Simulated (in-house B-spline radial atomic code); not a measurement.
# Th⁹⁺: binding energies from hole states

Wanted: ΔSCF binding energies of Th⁹⁺.

The numbers are computed with in-house B-spline radial atomic code version 1 (Dirac-Hartree-Fock, average of configuration, Fermi nucleus, basis-set limit), except any that are marked as measured or tabulated.

## (1) The system

```
element       : thorium (Z = 90)
charge        : +9
electrons     : 81
configuration : [Xe] 4f14 5d10 6s2 6p1
Hamiltonian   : Dirac-Coulomb
nucleus       : Fermi, rms radius 5.785 fm
```

The outer shells:

[Xe] 4f14 5d10 6s2 6p1
```
[Xe] core
4f [↑↓][↑↓][↑↓][↑↓][↑↓][↑↓][↑↓]
5d [↑↓][↑↓][↑↓][↑↓][↑↓]
6s [↑↓]
6p [↑ ][  ][  ]
```

The boxes draw the filling by Hund's rule, which heavy ions in jj coupling don't follow; these runs average over all states of the configuration.

Settings of the run:

```ini
Z = 90
electrons = 81.0
configuration = [Xe] 4f14 5d10 6s2 6p1
hamiltonian = dirac
method = hf
spin_polarised = False
nucleus = fermi
rms_radius = 5.7848
mass_number = 232
atomic_mass = 232.038053606
speed_of_light = 137.035999084
```

From the earlier run of the reference: total energy -26492.491801 hartree. Levels, eight at most:

```csv
orbital,occupation,energy (eV),<r> (bohr)
5s1/2,2,-424.24,0.7007
5p1/2,2,-360.85,0.7318
5p3/2,4,-313.02,0.8044
5d3/2,4,-216.40,0.8964
5d5/2,6,-209.14,0.9227
6s1/2,2,-151.58,1.439
6p1/2,0.333333,-133.19,1.547
6p3/2,0.666667,-122.20,1.678
```

## (2) The 5s hole

Changes to the settings of step 1:

```diff
@@ -1,4 +1,4 @@
 Z = 90
-electrons = 81.0
-configuration = [Xe] 4f14 5d10 6s2 6p1
+electrons = 80.0
+configuration = 1s2 2s2 2p6 3s2 3p6 3d10 4s2 4p6 4d10 4f14 5s1 5p6 5d10 6s2 6p1
 hamiltonian = dirac
```

The program writes no log. Results of the run, from its result record (rounded, main fields):

```text
{
  "status": "converged",
  "scf [iteration, energy, orbital gradient]": [
    [1, -26457.5554546, 1.54],
    [2, -26474.579016, 0.523],
    [3, -26476.816276, 0.164],
    [4, -26476.9810005, 0.058],
    [5, -26477.0013977, 0.0121],
    [6, -26477.0030019, 0.00432],
    [7, -26477.0031645, 0.000315],
    [8, -26477.003165, 2.53e-05],
    [9, -26477.003165, 8.02e-07]
  ],
  "energy [hartree]": {"total": -26477.003165, "kinetic": 32000.64696, "nuclear": -67523.3776473, "coulomb": 9486.9590725, "exact_exchange": -441.2315502},
  "breit [hartree]": {"gaunt": 38.74705, "retardation": -4.092383, "frequency_dependence": -0.9001265},
  "qed [hartree]": {"self_energy": 30.80147, "uehling": -7.426437, "wichmann_kroll": 0.3854845},
  "recoil [hartree]": 0.03602356,
  "total_with_corrections [hartree]": -26419.4520814,
  "orbitals [hartree, bohr; first row names the columns]": [
    ["name", "occ", "eps", "<r>"],
    ["1s1/2", 2.0, -4063.9217, 0.014104],
    ["2s1/2", 2.0, -763.94654, 0.058446],
    ["2p1/2", 2.0, -735.31692, 0.047525],
    ["2p3/2", 4.0, -608.99293, 0.05744],
    ["3s1/2", 2.0, -198.43986, 0.15193],
    ["3p1/2", 2.0, -185.48143, 0.14305],
    ["3p3/2", 4.0, -156.23446, 0.16086],
    ["3d3/2", 4.0, -135.66328, 0.13912],
    ["3d5/2", 6.0, -129.7091, 0.14442],
    ["4s1/2", 2.0, -55.446181, 0.33148],
    ["4p1/2", 2.0, -49.624878, 0.33017],
    ["4p3/2", 4.0, -41.978607, 0.36443],
    ["4d3/2", 4.0, -32.599572, 0.36249],
    ["4d5/2", 6.0, -31.172837, 0.37309],
    ["4f5/2", 6.0, -18.808771, 0.36556],
    ["4f7/2", 8.0, -18.449086, 0.37085],
    ["5s1/2", 1.0, -16.668695, 0.70049],
    ["5p1/2", 2.0, -14.176295, 0.72686],
    ["5p3/2", 4.0, -12.390796, 0.79815],
    ["5d3/2", 4.0, -8.8625954, 0.88195],
    ["5d5/2", 6.0, -8.584996, 0.90686],
    ["6s1/2", 2.0, -6.2524302, 1.3996],
    ["6p1/2", 0.33333, -5.5555767, 1.4984],
    ["6p3/2", 0.66667, -5.1101499, 1.6208]
  ],
  "sum_r [bohr^k]": {"-1": 750.3834, "1": 33.45095, "2": 26.15532},
  "energy_minus_base [hartree]": 15.4886361,
  "energy_minus_base_with_corrections [hartree]": 15.4499304
}
```

Run time: 1.4 s. Hardware: 1 thread, shared host.

energy_minus_base is the energy less that of the reference run.

Radial density 4πr²n(r) and radial functions P(r) = rR(r):

```csv
r (bohr),4πr²n,5s1/2,6p3/2
0.00155,35.81,0.1742,0.0031
0.00239,59.27,0.2189,0.0067
0.00368,90.21,0.2585,0.0142
0.00567,121.5,0.2734,0.0292
0.00873,137.7,0.2304,0.0571
0.0134,129.3,0.0914,0.1024
0.0207,122.2,-0.1536,0.1608
0.0319,154.6,-0.3859,0.1945
0.0491,170.0,-0.3227,0.1233
0.0756,139.3,0.2043,-0.0990
0.116,166.4,0.5860,-0.2687
0.179,116.6,-0.1297,-0.0039
0.276,115.8,-0.8377,0.3791
0.425,76.37,0.3657,-0.0544
0.655,35.00,1.4614,-0.5692
1.01,19.09,0.7593,0.2324
1.55,4.537,0.1133,0.9759
2.39,0.3534,0.0062,0.4639
3.68,0.001694,0.0002,0.0411
5.67,9.575e-08,0.0000,0.0004
```

Clear maxima of the radial density (full grid of the record): 0.0087, 0.040, 0.12, 0.28 bohr.

X-ray form factor of the spherical density:

```csv
sinθ/λ (1/Å),f (electrons)
0,80.000
0.1,78.137
0.2,73.232
0.3,66.805
0.4,60.228
0.6,49.041
0.8,40.767
1,34.502
1.4,25.251
1.8,19.131
2.5,14.018
4,8.436
6,4.980
```

## (3) The 5p1/2 hole

In configurations, a minus sign after the shell means j = l − 1/2 and a plus sign j = l + 1/2; the count of electrons follows.

Settings of the run:

```ini
Z = 90
electrons = 80.0
configuration = 1s2 2s2 2p6 3s2 3p6 3d10 4s2 4p6 4d10 4f14 5s2 5p-1 5p+4 5d10 6s2 6p1
hamiltonian = dirac
method = hf
spin_polarised = False
nucleus = fermi
rms_radius = 5.7848
mass_number = 232
atomic_mass = 232.038053606
speed_of_light = 137.035999084
```

From the record:

```text
{
  "status": "converged",
  "scf [iteration, energy, orbital gradient]": [
    [1, -26460.2062134, 1.55],
    [2, -26477.0026569, 0.408],
    [3, -26479.1464412, 0.126],
    [4, -26479.3056893, 0.0439],
    [5, -26479.3256983, 0.011],
    [6, -26479.3272233, 0.00438],
    [7, -26479.3273919, 0.000302],
    [8, -26479.3273924, 2.22e-05],
    [9, -26479.3273924, 7.27e-07]
  ],
  "energy [hartree]": {"total": -26479.3273924, "kinetic": 32003.9547904, "nuclear": -67530.8907868, "coulomb": 9489.12784545, "exact_exchange": -441.519241464},
  "breit [hartree]": {"gaunt": 38.73312, "retardation": -4.090957, "frequency_dependence": -0.9005278},
  "qed [hartree]": {"self_energy": 30.82725, "uehling": -7.432523, "wichmann_kroll": 0.3857698},
  "recoil [hartree]": 0.03607426,
  "total_with_corrections [hartree]": -26421.7691879,
  "orbitals [hartree, bohr; first row names the columns]": [
    ["name", "occ", "eps", "<r>"],
    ["1s1/2", 2.0, -4063.9172, 0.014104],
    ["2s1/2", 2.0, -763.93243, 0.058444],
    ["2p1/2", 2.0, -735.27715, 0.047526],
    ["2p3/2", 4.0, -608.97019, 0.057439],
    ["3s1/2", 2.0, -198.42298, 0.15191],
    ["3p1/2", 2.0, -185.43213, 0.14307],
    ["3p3/2", 4.0, -156.20534, 0.16085],
    ["3d3/2", 4.0, -135.62611, 0.13912],
    ["3d5/2", 6.0, -129.67739, 0.14442],
    ["4s1/2", 2.0, -55.441664, 0.33113],
    ["4p1/2", 2.0, -49.562148, 0.3306],
    ["4p3/2", 4.0, -41.955017, 0.36454],
    ["4d3/2", 4.0, -32.557077, 0.36244],
    ["4d5/2", 6.0, -31.145472, 0.37321],
    ["4f5/2", 6.0, -18.770246, 0.36552],
    ["4f7/2", 8.0, -18.41905, 0.37103],
    ["5s1/2", 2.0, -16.505566, 0.69673],
    ["5p1/2", 1.0, -14.303636, 0.72461],
    ["5p3/2", 4.0, -12.445656, 0.79705],
    ["5d3/2", 4.0, -8.786253, 0.88531],
    ["5d5/2", 6.0, -8.5937303, 0.90642],
    ["6s1/2", 2.0, -6.2605913, 1.4019],
    ["6p1/2", 0.33333, -5.5415344, 1.5041],
    ["6p3/2", 0.66667, -5.1123503, 1.6207]
  ],
  "sum_r [bohr^k]": {"-1": 750.467, "1": 33.42997, "2": 26.11912},
  "energy_minus_base [hartree]": 13.1644086,
  "energy_minus_base_with_corrections [hartree]": 13.1328238
}
```

It took 1.4 s on 1 thread, shared host.

## (4) The 5p3/2 hole

Settings of the run:

```ini
Z = 90
electrons = 80.0
configuration = 1s2 2s2 2p6 3s2 3p6 3d10 4s2 4p6 4d10 4f14 5s2 5p-2 5p+3 5d10 6s2 6p1
hamiltonian = dirac
method = hf
spin_polarised = False
nucleus = fermi
rms_radius = 5.7848
mass_number = 232
atomic_mass = 232.038053606
speed_of_light = 137.035999084
```

From the record:

```text
{
  "status": "converged",
  "scf [iteration, energy, orbital gradient]": [
    [1, -26462.4920133, 1.54],
    [2, -26478.8357386, 0.413],
    [3, -26480.8935056, 0.133],
    [4, -26481.0448612, 0.0462],
    [5, -26481.0639738, 0.0114],
    [6, -26481.0654074, 0.00433],
    [7, -26481.0655666, 0.000294],
    [8, -26481.0655671, 2.18e-05],
    [9, -26481.0655671, 6.84e-07]
  ],
  "energy [hartree]": {"total": -26481.0655671, "kinetic": 32010.5689886, "nuclear": -67544.3662814, "coulomb": 9494.38703405, "exact_exchange": -441.655308386},
  "breit [hartree]": {"gaunt": 38.74991, "retardation": -4.091038, "frequency_dependence": -0.8972859},
  "qed [hartree]": {"self_energy": 30.82717, "uehling": -7.433552, "wichmann_kroll": 0.3858317},
  "recoil [hartree]": 0.03604351,
  "total_with_corrections [hartree]": -26423.4884916,
  "orbitals [hartree, bohr; first row names the columns]": [
    ["name", "occ", "eps", "<r>"],
    ["1s1/2", 2.0, -4063.7933, 0.014104],
    ["2s1/2", 2.0, -763.84337, 0.058445],
    ["2p1/2", 2.0, -735.20476, 0.047525],
    ["2p3/2", 4.0, -608.87406, 0.057441],
    ["3s1/2", 2.0, -198.34201, 0.15192],
    ["3p1/2", 2.0, -185.3725, 0.14305],
    ["3p3/2", 4.0, -156.11696, 0.16087],
    ["3d3/2", 4.0, -135.55118, 0.13912],
    ["3d5/2", 6.0, -129.59456, 0.14442],
    ["4s1/2", 2.0, -55.364344, 0.33121],
    ["4p1/2", 2.0, -49.525028, 0.33023],
    ["4p3/2", 4.0, -41.866208, 0.36507],
    ["4d3/2", 4.0, -32.498523, 0.36269],
    ["4d5/2", 6.0, -31.067359, 0.37329],
    ["4f5/2", 6.0, -18.706666, 0.3659],
    ["4f7/2", 8.0, -18.344354, 0.37114],
    ["5s1/2", 2.0, -16.47727, 0.69667],
    ["5p1/2", 2.0, -14.201929, 0.727],
    ["5p3/2", 3.0, -12.432431, 0.797],
    ["5d3/2", 4.0, -8.8359422, 0.88347],
    ["5d5/2", 6.0, -8.5160185, 0.91004],
    ["6s1/2", 2.0, -6.2517161, 1.404],
    ["6p1/2", 0.33333, -5.5497563, 1.5004],
    ["6p3/2", 0.66667, -5.1003137, 1.6251]
  ],
  "sum_r [bohr^k]": {"-1": 750.6168, "1": 33.38856, "2": 26.06005},
  "energy_minus_base [hartree]": 11.426234,
  "energy_minus_base_with_corrections [hartree]": 11.4135201
}
```

It took 1.4 s on 1 thread, shared host.

[end of part 1 of 2]
